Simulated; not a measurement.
# Ti2C: altered inputs and their outcomes

Aim, for Ti2C: alter the input in ways that users do by mistake, and trace each outcome to its cause.

Method: DFT PBE, scalar-relativistic, plane waves, PAW.

1 further run of the same task is left out (set aside as unsound or not needed).

### 1 The starting structure

The structure is trigonal, space group R-3m (No. 166). Conventional cell: a = 3.081 Å, b = 3.081 Å, c = 14.441 Å, α = 90.00°, β = 90.00°, γ = 120.00°. Ti (site symmetry 3m) is surrounded by 3 C at 2.11 Å. C (site symmetry -3m) has 6 Ti at 2.11 Å as nearest neighbours.

Coordinates:

```cif
data_structure
_symmetry_space_group_name_H-M 'P 1'
_symmetry_Int_Tables_number 1
_cell_length_a 5.1320
_cell_length_b 5.1320
_cell_length_c 5.1320
_cell_angle_alpha 34.941
_cell_angle_beta 34.941
_cell_angle_gamma 34.941
_cell_volume 39.58
loop_
_atom_site_label
_atom_site_type_symbol
_atom_site_fract_x
_atom_site_fract_y
_atom_site_fract_z
_atom_site_occupancy
Ti1 Ti 0.24550 0.24550 0.24550 1
Ti2 Ti 0.75450 0.75450 0.75450 1
C1 C 0.50000 0.50000 0.50000 1
```

The structure comes from the Materials Project (structure only); it is used as listed.

### 2 The base run, which the others are set against

Input file input.yaml:

```yaml
crystal:
  lattice:
    - [1.540698181, 0.8895225095, 4.8137698526]
    - [-1.540698181, 0.8895225095, 4.8137698526]
    - [0.0, -1.779045019, 4.8137698526]
  atoms:
    - { symbol: Ti, position: [0.24549783, 0.24549783, 0.24549783] }
    - { symbol: Ti, position: [0.75450217, 0.75450217, 0.75450217] }
    - { symbol: C, position: [0.5, 0.5, 0.5] }
basis:
  ecutwfc: 420
kpoints:
  mp_grid: { grid: [18, 18, 18] }
hamiltonian:
  xc: pbe
scf:
  occupations: { method: gaussian, width: 0.1 }
output:
  forces: true
  stress: true
  eigenvalues: true
  populations: true
```

It was run beforehand and gave: -1750.7441 eV/atom at zero smearing, pressure 0.55 GPa, largest force 0.003 eV/Å, no gap on the mesh, in 7 SCF cycles and 27 s.

The trials below also drop the population analysis, and some take a cap on SCF cycles, a coarser mesh or a wider smearing so that they end quickly.

### 3 Trial 1: an altered input

Input file input.yaml:

```yaml
crystal:
  lattice:
    - [1.540698181, 0.8895225095, 4.8137698526]
    - [-1.540698181, 0.8895225095, 4.8137698526]
    - [0.0, -1.779045019, 4.8137698526]
  atoms:
    - { symbol: Ti, position: [0.0, 0.0, 3.5453] }
    - { symbol: Ti, position: [0.0, 0.0, 10.896] }
    - { symbol: C, position: [0.0, 0.0, 7.2207] }
basis:
  ecutwfc: 420
kpoints:
  mp_grid: { grid: [6, 6, 6] }
hamiltonian:
  xc: pbe
scf:
  occupations: { method: gaussian, width: 0.1 }
  max_iter: 100
output:
  forces: true
  stress: true
  eigenvalues: true
```

On the command line:

```sh
dft run input.yaml --threads 1 --pin off --max-ram 2560MiB --backend cpu --events-out ev --progress --plain --runs-dir out
```

Standard output:

```text
Warning: RAYON_NUM_THREADS=1 ignored (pool sized by the plan → 1); use --threads N
basis.fft_grid_basis auto: the FFT boxes are laid along the combinations [[1, 0, -1], [0, 1, -1], [0, 0, 1]] of the cell's own vectors, 3.081, 3.081 and 5.132 Å long. The dense box has 24×24×36 points. Along the cell's own vectors, as sized, it would have 36×36×36, 2.25 times as many. basis.fft_grid_basis: typed keeps the cell's own vectors: state it where this run's energies or levels are differenced outside the engine with another run's, or held beside a run that keeps those vectors.
Engine: dft, aarch64-unknown-linux-gnu
Pseudopotentials: kind: paw
Pseudopotential: Ti, paw, valence charge 12, recommended cutoff 420 eV (normal), Ti.paw
Pseudopotential: C, paw, valence charge 4, recommended cutoff 420 eV (normal), C.paw
Functional definition: PBE
  parameter kappa = 0.804
  parameter beta = 0.06672455060314922
  exchange = pbe_x(kappa = kappa, mu = beta*pi^2/3)
  correlation = pbe_c(beta = beta)
Crystal: 3 atoms, lattice volume = 39.583 Å³
Basis set: ecut = 420 eV, 785 PW (Γ), FFT grids on a1−a3, a2−a3, a3, exchange–correlation on 48×48×72 points (8 copies of the dense FFT grid, shifted against one another)
Bands: 18, of which v1, the nominal top of the filled ones, is band 14 counted from 1 (13 counted from 0)
Symmetry: 2 space group operations
Space group: Cm (ITA 8), of the structure as read, at distance tolerance 3.4e-5 Å
k-points: 68 of 216 (time reversal used)
Non-local potential: Ti, projectors of the file, l = 0: 3, l = 1: 2, l = 2: 3, l = 3: 1
Non-local potential: C, projectors of the file, l = 0: 2, l = 1: 2, l = 2: 1
PAW form: soft (Blöchl's): semilocal exchange-correlation on the pseudo side does not see the compensation charge
PAW one-centre angular grid: Ti, 590 points (default); XC on 64 Gauss nodes
PAW one-centre angular grid: C, 110 points (default); XC on 64 Gauss nodes
Initial density: superposition of atomic densities (neutral atoms: chi_scale 0, normalization atom), corrected by the library's trained network
Initial wavefunctions: pseudopotential atomic-orbital guess
Functional: x = pbe(κ = 0.804, μ = 0.2195149727645171), c = pbe(β = 0.06672455060314922)
SCF iter   1: F=—  HF=-5244.021773 eV  |F-HF|=—  |Δ(HF+E_count)|=         —  Δρ=4.02e-2  dr2=8.49e-1  ethr=1.77e-3  ⟨swp⟩=4.2  Hψ=4806  notcnv=0
preconditioner: auto → Kerker (q_TF=auto, 2.575 Å⁻¹)  [metal: Δε(μ)=0.004 eV  Ē_g=5.464 eV  σ=0.100 eV  W_gap=0.02  n_scr=14 (ndim 8)  ℏωp=20.4 eV  f_vac=0.000  D(μ)=2.69/eV (n_scr^D=28)]
SCF iter   2: F=—  HF=-5243.924367 eV  |F-HF|=—  |Δ(HF+E_count)|=   9.74e-2  Δρ=1.93e-2  dr2=2.10e-1  ethr=1.77e-3  ⟨swp⟩=1.8  Hψ=1854  notcnv=0  defer=1
SCF iter   3: F=—  HF=-5243.893482 eV  |F-HF|=—  |Δ(HF+E_count)|=   3.09e-2  Δρ=3.41e-3  dr2=5.40e-3  ethr=7.48e-4  ⟨swp⟩=2.0  Hψ=1808  notcnv=0  defer=3
SCF iter   4: F=—  HF=-5243.892701 eV  |F-HF|=—  |Δ(HF+E_count)|=   7.81e-4  Δρ=6.13e-4  dr2=1.31e-4  ethr=1.93e-5  ⟨swp⟩=2.0  Hψ=1485  notcnv=0  defer=3
SCF iter   5: F=—  HF=-5243.892718 eV  |F-HF|=—  |Δ(HF+E_count)|=   1.76e-5  Δρ=1.55e-4  dr2=7.50e-6  ethr=4.70e-7  ⟨swp⟩=2.2  Hψ=1860  notcnv=0  defer=3
SCF iter   6: F=—  HF=-5243.892719 eV  |F-HF|=—  |Δ(HF+E_count)|=   1.22e-6  Δρ=3.77e-5  dr2=4.02e-7  ethr=2.68e-8  ⟨swp⟩=2.4  Hψ=1826  notcnv=0  defer=2
SCF iter   7: F=-5243.892719 eV  HF=-5243.892719 eV  |F-HF|=2.48e-9  |Δ(HF+E_count)|=   1.80e-7  Δρ=9.47e-6  dr2=3.10e-8  ethr=3.57e-10  ⟨swp⟩=5.2  Hψ=5438  notcnv=0
SCF 1 converged in 7 iterations: F = -5243.892719 eV  dr2 = 3.10e-8
SCF converged after 7 iterations
Free energy (F): -5243.892719 eV
Harris-Foulkes:  -5243.892719 eV  (|F-HF|=2.48e-9)
Internal energy: -5243.877218 eV  (E = F + TS)
E sigma→0 (E₀):  -5243.884969 eV
Entropy (-TS):   -0.015502 eV (-5.167 meV/atom)
Fermi energy:    12.853101 eV
--- Per-component energies (eV) ---
  E_band       = -291.633578
  E_kinetic    = 659.549172
  E_local      = -2068.865584  (includes V_loc(G=0)·N_el)
  E_nonlocal   = 53.169733
  E_hartree    = 867.358139
  E_xc         = -247.503082
  E_vxc        = -309.454452  (∫ρ·V_xc dr)
  E_paw        = -2202.400132  (= ΣΔE_a)
  E_vpaw       = -360.746120  (= ΣTr[D̂ρ^β])
  E_aug_tail   = 0.000264  (compensation charges beyond the density's cutoff)
  E_ewald      = -2305.185727
  E_smearing   = -0.015502  (= −TS)
  E_closure    = 0.000000  (closes the sum)
  Σ components = -5243.892719   (vs F -5243.892719, Δ=0.00e0)
--- Forces (eV/Å), atoms counted from 1 ---
  atom   1  Ti    -0.00000000    -0.16226989    -3.90623639
  atom   2  Ti     0.00000000     0.15605242     3.92172420
  atom   3  C      0.00000000     0.00621688    -0.01549057
  max |Σ_I F_I| component: 2.76e-6 eV/Å
--- Stress (GPa, compression-positive) ---
        3.512790       0.000000      -0.000000
        0.000000      20.158326     -73.965719
       -0.000000     -73.965713     159.121236
  P = ⅓ Tr σ = 60.9308 GPa (609.308 kbar)
--- Band table (eV; the first three rows and the last of 68) ---
  k-point 0: bands = ["-43.9517", "-42.1901", "-22.3412", "-19.6023", "-19.5479", "-18.6627", "-18.6457", "-17.1990", "2.5009", "8.3110", "9.5085", "10.9510", "12.8655", "13.2944", "13.8222", "14.5993", "15.9081", "16.0159"]
  k-point 1: bands = ["-43.9361", "-42.1844", "-22.3328", "-19.6555", "-19.6289", "-18.6974", "-18.6575", "-17.2175", "2.9597", "8.7583", "9.5833", "11.0938", "12.0706", "13.1003", "13.7423", "14.4119", "14.7173", "15.6349"]
  k-point 2: bands = ["-43.9047", "-42.1733", "-22.3179", "-19.8591", "-19.6814", "-18.7716", "-18.6815", "-17.2534", "4.1265", "8.9723", "9.8955", "10.7275", "11.5299", "11.8652", "13.6547", "13.9516", "14.3247", "15.2904"]
  k-point 67: bands = ["-43.9510", "-42.1914", "-22.3003", "-19.5950", "-19.5477", "-18.6651", "-18.6547", "-17.2861", "3.3925", "8.0264", "9.5440", "11.2367", "12.6723", "12.6919", "12.9939", "13.7847", "13.9678", "14.1995"]
```

It took 4.5 s on 1 thread of Arm Neoverse V1, shared host; peak memory 0.34 GiB.

What went wrong: The run ends without an error, yet its numbers are not those of the crystal and state that were meant. The fault is Cartesian positions typed as fractional ones. The positions, taken modulo the cell, no longer form the crystal. It gives an energy at zero smearing 2.78 eV per atom above the sound run's, a pressure of 60.9 GPa against 0.6 and a largest force of 3.92 eV/Å against 0.00. The cure is fractional positions.

### 4 Trial 2: the input is changed

Changes to input.yaml since step 2:

```diff
@@ -10,3 +10,3 @@
 basis:
-  ecutwfc: 420
+  ecutwfc: 110
 kpoints:
@@ -17,2 +17,3 @@
   occupations: { method: gaussian, width: 0.1 }
+  max_iter: 60
 output:
@@ -21,2 +22 @@
   eigenvalues: true
-  populations: true
```

On the command line:

```sh
dft run input.yaml --threads 1 --pin off --max-ram 2560MiB --backend cpu --events-out ev --progress --plain --runs-dir out
```

Standard output:

```text
Warning: basis.ecutwfc = 110 eV is below the records' recommended 420 eV, and the density's cutoff is lower with it unless basis.ecutrho_ratio is high enough to keep the records' density cutoff: compare with a run at a higher cutoff
Warning: RAYON_NUM_THREADS=1 ignored (pool sized by the plan → 1); use --threads N
basis.fft_grid_basis auto: the FFT boxes are laid along the combinations [[1, 0, -1], [0, 1, -1], [0, 0, 1]] of the cell's own vectors, 3.081, 3.081 and 5.132 Å long. The dense box has 15×15×18 points. Along the cell's own vectors, as sized, it would have 18×18×18, 1.44 times as many. Of the 12 symmetry operations that the crystal satisfies within crystal.symmetry.tolerance (time reversal apart; of a slab, those that keep its plane) the dense box along the cell's own vectors carries 12, and the one as laid loses 8 of those. basis.fft_grid_basis: typed keeps the cell's own vectors: state it where this run's energies or levels are differenced outside the engine with another run's, or held beside a run that keeps those vectors.
Engine: dft, aarch64-unknown-linux-gnu
Pseudopotentials: kind: paw
Pseudopotential: Ti, paw, valence charge 12, recommended cutoff 420 eV (normal), Ti.paw
Pseudopotential: C, paw, valence charge 4, recommended cutoff 420 eV (normal), C.paw
Functional definition: PBE
  parameter kappa = 0.804
  parameter beta = 0.06672455060314922
  exchange = pbe_x(kappa = kappa, mu = beta*pi^2/3)
  correlation = pbe_c(beta = beta)
Crystal: 3 atoms, lattice volume = 39.583 Å³
Basis set: ecut = 110 eV, 111 PW (Γ), FFT grids on a1−a3, a2−a3, a3, exchange–correlation on 30×30×36 points (8 copies of the dense FFT grid, shifted against one another)
Bands: 18, of which v1, the nominal top of the filled ones, is band 14 counted from 1 (13 counted from 0)
Symmetry: 12 space group operations
Space group: R-3m (ITA 166), of the structure as read, at distance tolerance 3.4e-5 Å
k-points: 580 of 5832
Non-local potential: Ti, projectors of the file, l = 0: 3, l = 1: 2, l = 2: 3, l = 3: 1
Non-local potential: C, projectors of the file, l = 0: 2, l = 1: 2, l = 2: 1
PAW form: soft (Blöchl's): semilocal exchange-correlation on the pseudo side does not see the compensation charge
PAW one-centre angular grid: Ti, 590 points (default); XC on 64 Gauss nodes
PAW one-centre angular grid: C, 110 points (default); XC on 64 Gauss nodes
Initial density: superposition of atomic densities (neutral atoms: chi_scale 0, normalization atom), corrected by the library's trained network
Initial wavefunctions: pseudopotential atomic-orbital guess
Functional: x = pbe(κ = 0.804, μ = 0.2195149727645171), c = pbe(β = 0.06672455060314922)
SCF iter   1: F=—  HF=-5144.217303 eV  |F-HF|=—  |Δ(HF+E_count)|=         —  Δρ=4.33e-1  dr2=4.94e1  ethr=1.77e-3  ⟨swp⟩=4.2  Hψ=45670  notcnv=0
preconditioner: auto → Kerker (q_TF=auto, 2.575 Å⁻¹)  [metal: Δε(μ)=0.006 eV  Ē_g=8.089 eV  σ=0.100 eV  W_gap=0.04  n_scr=14 (ndim 8)  ℏωp=20.4 eV  f_vac=0.000  D(μ)=1.44/eV (n_scr^D=14)]
SCF iter   2: F=—  HF=-5119.102942 eV  |F-HF|=—  |Δ(HF+E_count)|=    2.51e1  Δρ=2.48e-1  dr2=1.65e1  ethr=1.77e-3  ⟨swp⟩=3.0  Hψ=28174  notcnv=0  defer=27
SCF iter   3: F=—  HF=-5108.190644 eV  |F-HF|=—  |Δ(HF+E_count)|=    1.09e1  Δρ=2.67e-2  dr2=3.58e-1  ethr=1.77e-3  ⟨swp⟩=4.5  Hψ=28281  notcnv=0  defer=32
SCF iter   4: F=—  HF=-5108.240014 eV  |F-HF|=—  |Δ(HF+E_count)|=   4.94e-2  Δρ=4.14e-3  dr2=5.11e-3  ethr=1.28e-3  ⟨swp⟩=2.1  Hψ=18409  notcnv=0  defer=2
SCF iter   5: F=—  HF=-5108.239456 eV  |F-HF|=—  |Δ(HF+E_count)|=   5.59e-4  Δρ=1.31e-3  dr2=7.03e-4  ethr=1.82e-5  ⟨swp⟩=1.9  Hψ=12539  notcnv=0  defer=2
SCF iter   6: F=—  HF=-5108.239430 eV  |F-HF|=—  |Δ(HF+E_count)|=   2.54e-5  Δρ=2.79e-4  dr2=3.49e-5  ethr=2.51e-6  ⟨swp⟩=2.0  Hψ=12624  notcnv=0  defer=2
SCF iter   7: F=—  HF=-5108.238279 eV  |F-HF|=—  |Δ(HF+E_count)|=   1.15e-3  Δρ=6.71e-5  dr2=1.86e-6  ethr=1.25e-7  ⟨swp⟩=2.1  Hψ=14252  notcnv=0  defer=2
SCF iter   8: F=-5108.238278 eV  HF=-5108.238278 eV  |F-HF|=1.40e-8  |Δ(HF+E_count)|=   3.33e-7  Δρ=1.10e-5  dr2=5.04e-8  ethr=3.57e-10  ⟨swp⟩=4.4  Hψ=46066  notcnv=0
the search or the solves at the SCF's close seem to have found levels that the self-consistency loop had missed (the run counts 1). By its estimate they hold under 1e-12 electrons; where the run keeps them, the occupations were computed again with them
SCF 1 converged in 8 iterations: F = -5108.238278 eV  dr2 = 5.04e-8
SCF converged after 8 iterations
Free energy (F): -5108.238278 eV
Harris-Foulkes:  -5108.238278 eV  (|F-HF|=1.40e-8)
Internal energy: -5108.228928 eV  (E = F + TS)
E sigma→0 (E₀):  -5108.233603 eV
Entropy (-TS):   -0.009351 eV (-3.117 meV/atom)
Fermi energy:    14.924306 eV
--- Per-component energies (eV) ---
  E_band       = -379.086773
  E_kinetic    = 674.189482
  E_local      = -1449.516818  (includes V_loc(G=0)·N_el)
  E_nonlocal   = -6.906705
  E_hartree    = 514.753544
  E_xc         = -266.807314
  E_vxc        = -335.670467  (∫ρ·V_xc dr)
  E_paw        = -2127.343539  (= ΣΔE_a)
  E_vpaw       = -290.738785  (= ΣTr[D̂ρ^β])
  E_aug_tail   = 0.043011  (compensation charges beyond the density's cutoff)
  E_ewald      = -2446.640590
  E_smearing   = -0.009351  (= −TS)
  E_closure    = -0.000000  (closes the sum)
  Σ components = -5108.238278   (vs F -5108.238278, Δ=0.00e0)
--- Forces (eV/Å), atoms counted from 1 ---
  atom   1  Ti    -0.00000000    -0.00000000     6.56709458
  atom   2  Ti     0.00000000     0.00000000    -6.56709458
  atom   3  C      0.00000000    -0.00000000     0.00000000
  max |Σ_I F_I| component: 8.88e-16 eV/Å
--- Stress (GPa, compression-positive) ---
      -10.149596       0.000000       0.000000
        0.000000     -10.149596      -0.000000
        0.000000      -0.000000       2.011867
  P = ⅓ Tr σ = -6.0958 GPa (-60.958 kbar)
--- Band table (eV; the first three rows and the last of 580) ---
  k-point 0: bands = ["-58.3258", "-58.0991", "-25.9647", "-25.4219", "-25.4219", "-23.5274", "-23.5274", "-23.2168", "1.1864", "8.8585", "12.6148", "12.6631", "12.6631", "14.1956", "14.1956", "14.6000", "17.1228", "17.1228"]
  k-point 1: bands = ["-58.3187", "-58.0472", "-25.8596", "-25.3906", "-25.3842", "-23.4920", "-23.3000", "-21.8327", "1.2679", "9.2390", "12.1080", "12.6705", "13.1574", "14.1658", "14.2997", "14.7843", "17.0379", "17.1789"]
  k-point 2: bands = ["-58.3062", "-57.9927", "-25.7282", "-25.3368", "-25.2981", "-23.2585", "-22.5366", "-21.0761", "1.4097", "9.6169", "11.8510", "12.6943", "13.8437", "14.3842", "14.4465", "14.9315", "16.8189", "17.2422"]
  k-point 579: bands = ["-58.2181", "-58.1701", "-25.4866", "-25.4866", "-24.2958", "-24.2958", "-23.3618", "-23.1086", "1.3503", "8.5262", "13.2851", "13.2851", "14.1165", "14.1165", "14.7849", "16.2246", "16.8723", "16.8723"]
```

It took 9.7 s on 1 thread of Arm Neoverse V1, shared host; peak memory 0.37 GiB.

Cause: The run finishes without an error. The fault is a cutoff far under the potentials' need. The plane waves can't represent the pseudo-wavefunctions. It gives an energy at zero smearing 48.00 eV per atom above the sound run's, a pressure of -6.1 GPa against 0.6 and a largest force of 6.57 eV/Å against 0.00. Remedy: the recommended cutoff.

(Part 1 of 2 ends here.)
